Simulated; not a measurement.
# HCl on a Al(111) slab cut from the Fm-3m phase: a line through a two-coordinate scan

One line of a two-coordinate grid on HCl on a Al(111) slab cut from the Fm-3m phase (12 atoms of substrate and one adsorbate in a 2 × 2 cell): distance Cl13-H14 is varied, at height of the HCl axis above the plane of Al9 = 1.76 Å.

Method: DFT PBE, scalar-relativistic, plane waves, PAW.

17 further runs of the same task are left out: 17 set aside as unsound or not needed. Runs told in other sessions of the task aren't counted.

**1. Starting point**

The structure is triclinic, space group P1 (No. 1). Conventional cell: a = 5.714 Å, b = 5.714 Å, c = 22.601 Å, α = 90.00°, β = 90.00°, γ = 120.00°. Al (site symmetry 1) has 9 Al at 2.83 to 2.86 Å in its first shell of neighbours. Al (site symmetry 1) has 12 Al at 2.83 to 2.86 Å in its first shell of neighbours. Only part of the 14 independent sites is listed.

Coordinates:

```cif
data_structure
_symmetry_space_group_name_H-M 'P1'
_symmetry_Int_Tables_number 1
_cell_length_a 5.7135
_cell_length_b 5.7135
_cell_length_c 22.6014
_cell_angle_alpha 90.000
_cell_angle_beta 90.000
_cell_angle_gamma 120.000
_cell_volume 638.96
loop_
_atom_site_label
_atom_site_type_symbol
_atom_site_symmetry_multiplicity
_atom_site_Wyckoff_symbol
_atom_site_fract_x
_atom_site_fract_y
_atom_site_fract_z
_atom_site_occupancy
Al1 Al 1 a 0.33333 0.16667 0.17698 1
Al2 Al 1 a 0.33333 0.66667 0.17698 1
Al3 Al 1 a 0.83333 0.16667 0.17698 1
Al4 Al 1 a 0.83333 0.66667 0.17698 1
Al5 Al 1 a 0.16667 0.33333 0.27878 1
Al6 Al 1 a 0.16667 0.83333 0.27878 1
Al7 Al 1 a 0.66667 0.33333 0.27878 1
Al8 Al 1 a 0.66667 0.83333 0.27878 1
Al9 Al 1 a 0.00000 0.00000 0.38057 1
Al10 Al 1 a 0.00000 0.50000 0.38057 1
Al11 Al 1 a 0.50000 0.00000 0.38057 1
Al12 Al 1 a 0.50000 0.50000 0.38057 1
Cl1 Cl 1 a 0.39586 0.25000 0.45844 1
H1 H 1 a 0.60414 0.25000 0.45844 1
```

This is the geometry of the first run shown, built on a cell relaxed beforehand with the same method.

**2. What is varied**

Atoms count from 1 in the order of the input.

HCl lies flat over one site of a rigid substrate while its bond length and height are varied.

The axes are (1) distance Cl13-H14: 8 values from 1.190 to 3.190 Å; (2) height of the HCl axis above the plane of Al9: 8 values from 0.80 to 3.60 Å.

Nothing else is relaxed. Points are written as (first, second).

**3. Point (1.190 Å, 1.76 Å)**

A dipole layer in the vacuum cancels the field that periodic copies would set up if the slab's two faces differ.

Input file input.yaml:

```yaml
crystal:
  lattice:
    - [5.7135165839, 0.0, 0.0]
    - [-2.8567582919, 4.9480505066, 0.0]
    - [0.0, 0.0, 22.6013781961]
  atoms:
    - { symbol: Al, position: [0.3333333333, 0.1666666667, 0.1769803578] }
    - { symbol: Al, position: [0.3333333333, 0.6666666667, 0.1769803578] }
    - { symbol: Al, position: [0.8333333333, 0.1666666667, 0.1769803578] }
    - { symbol: Al, position: [0.8333333333, 0.6666666667, 0.1769803578] }
    - { symbol: Al, position: [0.1666666667, 0.3333333333, 0.2787759138] }
    - { symbol: Al, position: [0.1666666667, 0.8333333333, 0.2787759138] }
    - { symbol: Al, position: [0.6666666667, 0.3333333333, 0.2787759138] }
    - { symbol: Al, position: [0.6666666667, 0.8333333333, 0.2787759138] }
    - { symbol: Al, position: [0.0, 0.0, 0.3805687477] }
    - { symbol: Al, position: [0.0, 0.5, 0.3805687477] }
    - { symbol: Al, position: [0.5, 0.0, 0.3805687477] }
    - { symbol: Al, position: [0.5, 0.5, 0.3805687477] }
    - { symbol: Cl, position: [0.3958609831, 0.25, 0.4584401051] }
    - { symbol: H, position: [0.6041390169, 0.25, 0.4584401051] }
basis:
  ecutwfc: 420
kpoints:
  mp_grid: { grid: [6, 6, 1] }
hamiltonian:
  xc: pbe
  pseudopotentials: { kind: paw, paw: { folder: soft_1 } }
scf:
  occupations: { method: gaussian, width: 0.1 }
output:
  forces: true
  eigenvalues: true
  write_density: true
  write_potential: true
  elf: true
  volumetric_format: npy
efield:
  axis: 3
  dipole_correction: true
  ramp_width: 0.04
```

Started as:

```
dft run input.yaml --threads 1 --pin off --max-ram 3072MiB --backend cpu --events-out ev --progress --plain --runs-dir out
```

Standard output:

```text
Warning: RAYON_NUM_THREADS=1 ignored (pool sized by the plan → 1); use --threads N
Engine: dft, x86_64-unknown-linux-gnu
Pseudopotentials: kind: paw
Pseudopotential: Al, paw, valence charge 3, recommended cutoff 420 eV (normal), <dir>
Pseudopotential: Cl, paw, valence charge 7, recommended cutoff 420 eV (normal), <dir>
Pseudopotential: H, paw, valence charge 1, recommended cutoff 420 eV (normal), <dir>
Functional definition: PBE
  parameter kappa = 0.804
  parameter beta = 0.06672455060314922
  exchange = pbe_x(kappa = kappa, mu = beta*pi^2/3)
  correlation = pbe_c(beta = beta)
Crystal: 14 atoms, lattice volume = 638.958 Å³
Basis set: ecut = 420 eV, 12591 PW (Γ), exchange–correlation on 80×80×320 points (8 copies of the dense FFT grid, shifted against one another)
Bands: 36, of which v1, the nominal top of the filled ones, is band 22 counted from 1 (21 counted from 0)
Symmetry: 1 space group operations
Space group: P1 (ITA 1), of the structure as read, at distance tolerance 8.6e-5 Å
k-points: 20 of 36 (time reversal used)
Non-local potential: Al, projectors of the file, l = 0: 2, l = 1: 2, l = 2: 1
Non-local potential: Cl, projectors of the file, l = 0: 2, l = 1: 2, l = 2: 1
Non-local potential: H, projectors of the file, l = 0: 2, l = 1: 1
PAW form: soft (Blöchl's): semilocal exchange-correlation on the pseudo side does not see the compensation charge
PAW one-centre angular grid: Al, 110 points (default); XC on 64 Gauss nodes
PAW one-centre angular grid: Cl, 110 points (default); XC on 64 Gauss nodes
PAW one-centre angular grid: H, 110 points (default); XC on 64 Gauss nodes
Initial density: superposition of atomic densities (neutral atoms: chi_scale 0, normalization atom)
Initial wavefunctions: pseudopotential atomic-orbital guess
Functional: x = pbe(κ = 0.804, μ = 0.2195149727645171), c = pbe(β = 0.06672455060314922)
SCF iter   1: F=—  HF=-7544.127394 eV  |F-HF|=—  |Δ(HF+E_count)|=         —  Δρ=2.20e-2  dr2=2.38e1  ethr=3.10e-3  p=-0.000 e·Å  D=-2.47e-7 V/Å  ΔV_dip=0.00 eV  dr2_dipole=1.67e0  V_vac-E_F(+/−)=6.27/6.27 eV  ⟨swp⟩=8.9  Hψ=4775  notcnv=0  defer=3
efield: sawtooth ramp at fractional position 0.7977 (placed from the atoms, in the widest stretch of the axis that holds none; the zero of the levels goes with the place), width 0.0400; the density the first Hamiltonian is built on has a dipole p = -0.000 e·Å; the dipole correction subtracts the counter field D = -2.47e-7 V/Å, which shifts the + side's vacuum level by +0.00 eV against the − side's; the planar-averaged density in the ramp window peaks in size at 7.4e-7 e/Å³
preconditioner: auto → LDOS  [metal: Δε(μ)=0.031 eV  Ē_g=7.021 eV  σ=0.100 eV  W_gap=0.17  n_scr=66 (ndim 8)  ℏωp=9.5 eV  f_vac=0.528  D(μ)=7.76/eV (n_scr^D=40)  β→1.0]
SCF iter   2: F=—  HF=-7540.684238 eV  |F-HF|=—  |Δ(HF+E_count)|=    3.44e0  Δρ=1.26e-2  dr2=2.30e0  ethr=3.10e-3  p=0.299 e·Å  D=8.46e-2 V/Å  ΔV_dip=-1.91 eV  dr2_dipole=2.50e-1  V_vac-E_F(+/−)=2.25/4.16 eV  ⟨swp⟩=6.5  Hψ=2418  notcnv=0  defer=131
SCF iter   3: F=—  HF=-7540.468265 eV  |F-HF|=—  |Δ(HF+E_count)|=   2.16e-1  Δρ=3.72e-3  dr2=3.97e-1  ethr=3.10e-3  p=0.173 e·Å  D=4.90e-2 V/Å  ΔV_dip=-1.11 eV  dr2_dipole=2.53e-2  V_vac-E_F(+/−)=3.20/4.31 eV  ⟨swp⟩=4.0  Hψ=1630  notcnv=0  defer=126
SCF iter   4: F=—  HF=-7540.405439 eV  |F-HF|=—  |Δ(HF+E_count)|=   6.28e-2  Δρ=1.07e-3  dr2=2.24e-2  ethr=9.03e-4  p=0.203 e·Å  D=5.75e-2 V/Å  ΔV_dip=-1.30 eV  dr2_dipole=3.36e-7  V_vac-E_F(+/−)=2.80/4.10 eV  ⟨swp⟩=3.3  Hψ=1272  notcnv=0  defer=126
SCF iter   5: F=—  HF=-7540.401244 eV  |F-HF|=—  |Δ(HF+E_count)|=   4.20e-3  Δρ=3.01e-4  dr2=4.24e-3  ethr=5.10e-5  p=0.198 e·Å  D=5.62e-2 V/Å  ΔV_dip=-1.27 eV  dr2_dipole=1.47e-3  V_vac-E_F(+/−)=2.74/4.01 eV  ⟨swp⟩=2.5  Hψ=1257  notcnv=0  defer=126
SCF iter   6: F=—  HF=-7540.401193 eV  |F-HF|=—  |Δ(HF+E_count)|=   5.07e-5  Δρ=1.12e-4  dr2=3.38e-4  ethr=9.64e-6  p=0.195 e·Å  D=5.52e-2 V/Å  ΔV_dip=-1.25 eV  dr2_dipole=9.35e-5  V_vac-E_F(+/−)=2.74/3.99 eV  ⟨swp⟩=1.3  Hψ=735  notcnv=0  defer=125
SCF iter   7: F=—  HF=-7540.401230 eV  |F-HF|=—  |Δ(HF+E_count)|=   3.70e-5  Δρ=2.69e-5  dr2=9.11e-6  ethr=7.68e-7  p=0.193 e·Å  D=5.46e-2 V/Å  ΔV_dip=-1.23 eV  dr2_dipole=1.96e-6  V_vac-E_F(+/−)=2.74/3.98 eV  ⟨swp⟩=2.4  Hψ=1044  notcnv=0  defer=125
SCF iter   8: F=—  HF=-7540.401150 eV  |F-HF|=—  |Δ(HF+E_count)|=   7.93e-5  Δρ=9.25e-6  dr2=2.12e-6  ethr=2.07e-8  p=0.192 e·Å  D=5.44e-2 V/Å  ΔV_dip=-1.23 eV  dr2_dipole=1.53e-7  V_vac-E_F(+/−)=2.74/3.97 eV  ⟨swp⟩=2.6  Hψ=1249  notcnv=0  defer=125
SCF iter   9: F=-7540.401151 eV  HF=-7540.401151 eV  |F-HF|=3.13e-8  |Δ(HF+E_count)|=   3.35e-7  Δρ=2.53e-6  dr2=9.79e-8  ethr=2.27e-10  p=0.192 e·Å  D=5.43e-2 V/Å  ΔV_dip=-1.23 eV  dr2_dipole=1.70e-8  V_vac-E_F(+/−)=2.74/3.97 eV  ⟨swp⟩=37.8  Hψ=10831  notcnv=0
SCF 1 converged in 9 iterations: F = -7540.401151 eV  dr2 = 9.79e-8
WARN: The input density's exchange-correlation potential varies sharply where the density is thin. Do not read a vacuum level from v_tot or v_xc, or from such a field of the output density. On a cell that repeats whose density bears no net charge and no dipole along the vacuum's axis use v_es (v_loc + v_h of the components); under efield.dipole_correction with no amplitude use v_es + v_field, which holds any external_charges[].barrier, or the levels of the report's work_function block, which leave it out; under a non-zero efield.amplitude the vacuum is tilted and has no level; on a cell that repeats and bears such a dipole with no correction it is tilted too, and efield.dipole_correction with no amplitude gives each side of its ramp a level where efield: is served; in a cell that repeats whose density bears a net charge (total_charge, or a fill off its count) it is curved and has none; of a slab under crystal.periodic whose density bears no net charge use v_es, which has a level on each side, short of where the two are joined; of another it falls or rises all the way out and has none; of a slab beside external_charges read slab_vacuum_level instead, which it has where they leave it neutral. The grid or the basis barely resolves most such structure, and the values can differ between equally converged runs; as a rule a tighter scf.convergence.dr2_threshold does not remove it. Where the density itself ripples (under the LDA too) a higher basis.ecutwfc lessens it. The files hold the spikes' plane waves up to the density's cutoff. Files: v_tot and the like, and their columns of v_z.tsv (output.write_potential); v_xc and the like, and their columns of v_comp_z.tsv (output.write_potential_components); where files of the output density stand in their place, no point of their own thin density is over the threshold below, and this is of outcome.potential() and, of a run that writes arrays (npy), the arrays of these names. Measured: with its Gaussian average of σ = 0.25 Å subtracted twice, the exchange-correlation potential is over 0.1 eV at 43 of the grid points where the equally averaged density (valence and model cores) is under 1e-3 e/Å³, and 0.136 eV at the most among them, at an averaged density of 6.3e-7 e/Å³. See output.write_potential in the manual, Limitations
SCF converged after 9 iterations
Free energy (F): -7540.401151 eV
Harris-Foulkes:  -7540.401151 eV  (|F-HF|=3.13e-8)
Internal energy: -7540.374193 eV  (E = F + TS)
E sigma→0 (E₀):  -7540.387672 eV
Entropy (-TS):   -0.026958 eV (-1.926 meV/atom)
Fermi energy:    0.614022 eV
Dipole field:    D = 0.054228 V/Å  (p = 0.191485 e·Å, saw-weighted, corrected)
Work function:   Φ+ = 2.7453 eV   Φ− = 3.9709 eV
Levels:          The Fermi level and band energies are counted from a zero that moves with the ramp; work functions are not
--- Per-component energies (eV) ---
  E_band       = -216.497044
  E_kinetic    = 435.410249
  E_local      = -9745.400716  (includes V_loc(G=0)·N_el)
  E_nonlocal   = 154.835460
  E_hartree    = 4728.544154
  E_xc         = -564.732159
  E_vxc        = -472.632909  (∫ρ·V_xc dr)
  E_paw        = -6293.048485  (= ΣΔE_a)
  E_vpaw       = -46.136154  (= ΣTr[D̂ρ^β])
  E_aug_tail   = -0.000969  (compensation charges beyond the density's cutoff)
  E_efield     = 0.005192  (sawtooth field / dipole correction)
  E_vefield    = 0.348449  (∫n·V_field dr)
  E_ewald      = 3744.013080
  E_smearing   = -0.026958  (= −TS)
  E_closure    = -0.000000  (closes the sum)
  Σ components = -7540.401151   (vs F -7540.401151, Δ=0.00e0)
--- Forces (eV/Å), atoms counted from 1 ---
  atom   1  Al    -0.01554827    -0.03471228     0.00866360
  atom   2  Al    -0.04711861    -0.03016985    -0.13570393
  atom   3  Al    -0.00675163     0.00120152    -0.08379661
  atom   4  Al     0.03037203    -0.00913592    -0.13056963
  atom   5  Al    -0.02172733     0.00483413     0.13479551
  atom   6  Al     0.02241815    -0.02848510     0.02879027
  atom   7  Al     0.02858168    -0.01472136     0.20968388
  atom   8  Al     0.03201311     0.10564264    -0.12272610
  atom   9  Al    -1.01520761    -0.85317876    -0.89644278
  atom  10  Al     0.17870582     0.09867195     0.01612888
  atom  11  Al     1.07364462    -1.24834648    -1.64134269
  atom  12  Al    -0.35238745     2.06632083    -2.51343074
  atom  13  Cl    -6.17002187    -0.36981117     4.69593702
  atom  14  H      6.26304634     0.31188348     0.42997509
  max |Σ_I F_I| component: 3.82e-5 eV/Å
--- Band table (eV; the first three rows and the last of 20) ---
  k-point 0: bands = ["-20.3129", "-10.6391", "-10.0520", "-8.7593", "-7.5920", "-7.2667", "-5.2674", "-4.1561", "-4.1402", "-4.1128", "-4.1057", "-4.0516", "-3.9783", "-2.7862", "-2.7380", "-2.6950", "-2.5318", "-2.2568", "-2.1173", "-1.5866", "-0.0939", "0.0064", "0.2592", "0.4161", "0.5275", "0.6371", "1.2405", "2.3105", "2.7151", "2.8669", "3.0660", "3.2548", "3.4579", "3.5104", "4.0340", "4.4499"]
  k-point 1: bands = ["-20.3119", "-10.6357", "-9.9039", "-8.6626", "-7.6971", "-7.1785", "-5.8064", "-5.1356", "-4.9105", "-4.7997", "-4.0550", "-3.2799", "-3.1593", "-3.0328", "-2.9987", "-2.3088", "-2.1194", "-1.4658", "-1.4156", "-1.0430", "-0.4622", "-0.2501", "-0.0869", "0.8218", "1.1414", "1.4191", "1.6283", "2.0994", "2.3647", "2.7926", "3.1981", "3.5044", "3.7878", "4.0325", "4.2452", "4.4085"]
  k-point 2: bands = ["-20.3099", "-10.6340", "-9.4606", "-8.4385", "-7.9648", "-7.1339", "-6.8756", "-5.5018", "-5.3843", "-5.2507", "-4.5426", "-3.7169", "-3.5971", "-2.6526", "-1.8670", "-1.7176", "-1.6561", "-0.9811", "-0.6826", "-0.0195", "0.0755", "0.3637", "0.5942", "1.3069", "1.7263", "1.8132", "1.9502", "2.1781", "2.4070", "2.6321", "2.9628", "3.2455", "3.5454", "3.5591", "3.9515", "4.1362"]
  k-point 19: bands = ["-20.3079", "-10.7327", "-8.8817", "-8.4901", "-8.0030", "-7.6084", "-6.6371", "-6.2746", "-5.4931", "-5.4630", "-4.0442", "-3.9900", "-3.7440", "-3.2552", "-1.3954", "-1.2089", "-0.9764", "-0.5299", "0.0120", "0.0997", "0.2806", "0.4993", "1.1283", "1.3282", "1.5837", "1.8377", "2.0011", "2.1142", "2.1819", "2.7702", "2.9630", "3.2252", "3.2452", "3.5787", "3.9929", "4.3792"]
```

Wall time 21 s (1 thread of AMD EPYC 9R45 (Zen 5), shared host); peak memory 0.83 GiB.

Read from this run: work function 2.75 eV (top face), 3.97 eV (bottom face); dipole along +c 0.191 e·Å per cell.

Plane-averaged electrostatic potential energy of an electron across the slab, counted from the Fermi level:

(z (Å), V (eV)): (0.00, 3.97), (0.28, 3.97), (0.57, 3.96), (0.85, 3.95), (1.41, 3.90), (1.70, 3.82), (1.98, 3.65), (2.26, 3.31), (2.54, 2.63), (2.83, 1.30), (3.39, -4.95), (3.67, -6.10), (3.96, -5.45), (4.24, -5.97), (4.52, -5.74), (4.80, -2.98), (5.37, -1.53), (5.65, -4.68), (5.93, -6.19), (6.22, -5.63), (6.50, -5.94), (6.78, -5.97), (7.35, -0.88), (7.63, -1.26), (7.91, -4.31), (8.19, -6.18), (8.48, -5.78), (8.76, -6.00), (9.32, -4.55), (9.61, -1.91), (9.89, -1.76), (10.17, -2.36), (10.45, -2.30), (10.74, -1.04), (11.30, 1.98), (11.58, 2.43), (11.87, 2.61), (12.15, 2.68), (12.43, 2.72), (12.71, 2.73), (13.28, 2.74), (13.56, 2.74), (13.84, 2.74), (14.13, 2.74), (14.41, 2.74), (14.69, 2.74), (15.26, 2.74), (15.54, 2.74), (15.82, 2.74), (16.10, 2.74)

Density in a lattice plane of the grid's cell (edges 5.71 and 22.60 Å, at 0.250 of the third edge), which holds Cl and H.

Values in e/Å³, 12 rows by 6 columns:
```
0.00 0.00 0.00 0.00 0.00 0.00
0.00 0.00 0.00 0.00 0.00 0.00
0.00 0.00 0.00 0.00 0.00 0.00
0.00 0.00 0.00 0.00 0.00 0.00
0.00 0.00 0.00 0.00 0.00 0.00
0.00 0.04 0.50 0.32 0.04 0.01
0.13 0.15 0.62 0.44 0.17 0.15
0.16 0.20 0.15 0.18 0.20 0.14
0.22 0.20 0.20 0.22 0.20 0.20
0.20 0.19 0.12 0.20 0.19 0.12
0.01 0.01 0.01 0.01 0.01 0.01
0.00 0.00 0.00 0.00 0.00 0.00
```
Columns run along the first of these edges and rows up along the second, over one cell in 6 and 12 even steps from the bottom left corner. Atoms in the plane (fractional): Cl at (0.40, 0.46), H at (0.60, 0.46).

ELF in the same plane.

Values, 12 rows by 6 columns:
```
0.00 0.00 0.00 0.00 0.00 0.00
0.00 0.00 0.00 0.00 0.00 0.00
0.00 0.00 0.00 0.00 0.00 0.00
0.00 0.00 0.00 0.00 0.00 0.00
0.00 0.00 0.02 0.01 0.00 0.00
0.02 0.26 0.90 0.66 0.22 0.05
0.62 0.27 0.67 0.44 0.30 0.68
0.42 0.58 0.37 0.50 0.55 0.30
0.66 0.48 0.63 0.66 0.48 0.61
0.63 0.67 0.20 0.64 0.66 0.18
0.12 0.06 0.13 0.09 0.06 0.18
0.00 0.00 0.00 0.00 0.00 0.00
```
Columns run along the first of these edges and rows up along the second, over one cell in 6 and 12 even steps from the bottom left corner. Atoms in the plane (fractional): Cl at (0.40, 0.46), H at (0.60, 0.46).

Both are smooth fields of the valence electrons: close to the nuclei they are not physical.

The highest ELF values outside the cores: 0.98 at H; 0.92 beside Cl, off the lines to its neighbours, 0.8 Å from Cl; 0.90 on the Cl–Al line, 0.8 Å from Cl.

**4. The run at (1.459 Å, 1.76 Å)**

input.yaml: that of step 3 with these lines changed.

```diff
@@ -18,4 +18,4 @@
     - { symbol: Al, position: [0.5, 0.5, 0.3805687477] }
-    - { symbol: Cl, position: [0.3958609831, 0.25, 0.4584401051] }
-    - { symbol: H, position: [0.6041390169, 0.25, 0.4584401051] }
+    - { symbol: Cl, position: [0.3723203146, 0.25, 0.4584401051] }
+    - { symbol: H, position: [0.6276796854, 0.25, 0.4584401051] }
 basis:
@@ -32,6 +32,2 @@
   eigenvalues: true
-  write_density: true
-  write_potential: true
-  elf: true
-  volumetric_format: npy
 efield:
```

Started as:

```
dft run input.yaml --threads 1 --pin off --max-ram 3072MiB --backend cpu --events-out ev --progress --plain --runs-dir out
```

Standard output, cut to the lines that bear on the results:

```text
[...]
SCF converged after 11 iterations
Free energy (F): -7541.299860 eV
[...]
E sigma→0 (E₀):  -7541.280308 eV
Entropy (-TS):   -0.039103 eV (-2.793 meV/atom)
Fermi energy:    0.359183 eV
Dipole field:    D = 0.028595 V/Å  (p = 0.100974 e·Å, saw-weighted, corrected)
Work function:   Φ+ = 3.3759 eV   Φ− = 4.0222 eV
Levels:          The Fermi level and band energies are counted from a zero that moves with the ramp; work functions are not
[...]
--- Forces (eV/Å), atoms counted from 1 ---
  atom   1  Al    -0.02212710    -0.04266402     0.01247416
  atom   2  Al    -0.01579595    -0.02438280    -0.17130605
  atom   3  Al     0.01401355    -0.01497442    -0.08773726
  atom   4  Al     0.00523219    -0.00425109    -0.16543509
  atom   5  Al    -0.05454302     0.00800111     0.19735419
  atom   6  Al    -0.01694959    -0.02678042     0.01632634
  atom   7  Al     0.03582878    -0.00628505     0.26863730
  atom   8  Al    -0.00642044     0.10390833    -0.14877744
[...]
--- Band table (eV; the first three rows and the last of 20) ---
[...]
```

It took 15 s on 1 thread of AMD EPYC 9R45 (Zen 5), shared host; peak memory 0.81 GiB.

From the log: work function 3.38 eV (top face), 4.02 eV (bottom face); dipole along +c 0.101 e·Å per cell.

**5. Point (1.721 Å, 1.76 Å)**

input.yaml: that of step 4 with these lines changed.

```diff
@@ -18,4 +18,4 @@
     - { symbol: Al, position: [0.5, 0.5, 0.3805687477] }
-    - { symbol: Cl, position: [0.3723203146, 0.25, 0.4584401051] }
-    - { symbol: H, position: [0.6276796854, 0.25, 0.4584401051] }
+    - { symbol: Cl, position: [0.3493922285, 0.25, 0.4584401051] }
+    - { symbol: H, position: [0.6506077715, 0.25, 0.4584401051] }
 basis:
```

Started as:

```
dft run input.yaml --threads 1 --pin off --max-ram 3072MiB --backend cpu --events-out ev --progress --plain --runs-dir out
```

Standard output, cut to the lines that bear on the results:

```text
Warning: RAYON_NUM_THREADS=1 ignored (pool sized by the plan → 1); use --threads N
[...]
[... 5 set-up lines as earlier in the session ...]
[...]
Crystal: 14 atoms, lattice volume = 638.958 Å³
Basis set: ecut = 420 eV, 12591 PW (Γ), exchange–correlation on 80×80×320 points (8 copies of the dense FFT grid, shifted against one another)
Bands: 36, of which v1, the nominal top of the filled ones, is band 22 counted from 1 (21 counted from 0)
[... 2 set-up lines as earlier in the session ...]
k-points: 20 of 36 (time reversal used)
[...]
SCF converged after 10 iterations
Free energy (F): -7541.837286 eV
[...]
E sigma→0 (E₀):  -7541.819307 eV
Entropy (-TS):   -0.035958 eV (-2.568 meV/atom)
Fermi energy:    0.125047 eV
Dipole field:    D = 0.005208 V/Å  (p = 0.018391 e·Å, saw-weighted, corrected)
Work function:   Φ+ = 3.9493 eV   Φ− = 4.0671 eV
Levels:          The Fermi level and band energies are counted from a zero that moves with the ramp; work functions are not
[...]
--- Forces (eV/Å), atoms counted from 1 ---
  atom   1  Al    -0.03118342    -0.05945288     0.00213202
  atom   2  Al     0.01945876     0.00929556    -0.19915816
  atom   3  Al     0.03832613    -0.05227677    -0.08374715
  atom   4  Al    -0.01522063     0.02871537    -0.20117209
  atom   5  Al    -0.06535218     0.04016821     0.23596502
  atom   6  Al    -0.05641163    -0.04619013    -0.00059822
  atom   7  Al     0.04980144     0.02816568     0.32035685
  atom   8  Al    -0.04668552     0.06522590    -0.16433333
[...]
--- Band table (eV; the first three rows and the last of 20) ---
[...]
```

Run time: 15 s. Hardware: 1 thread of AMD EPYC 9R45 (Zen 5), shared host; peak memory 0.81 GiB.

This gives work function 3.95 eV (top face), 4.07 eV (bottom face); dipole along +c 0.018 e·Å per cell.

(Continued in part 2 of 2.)
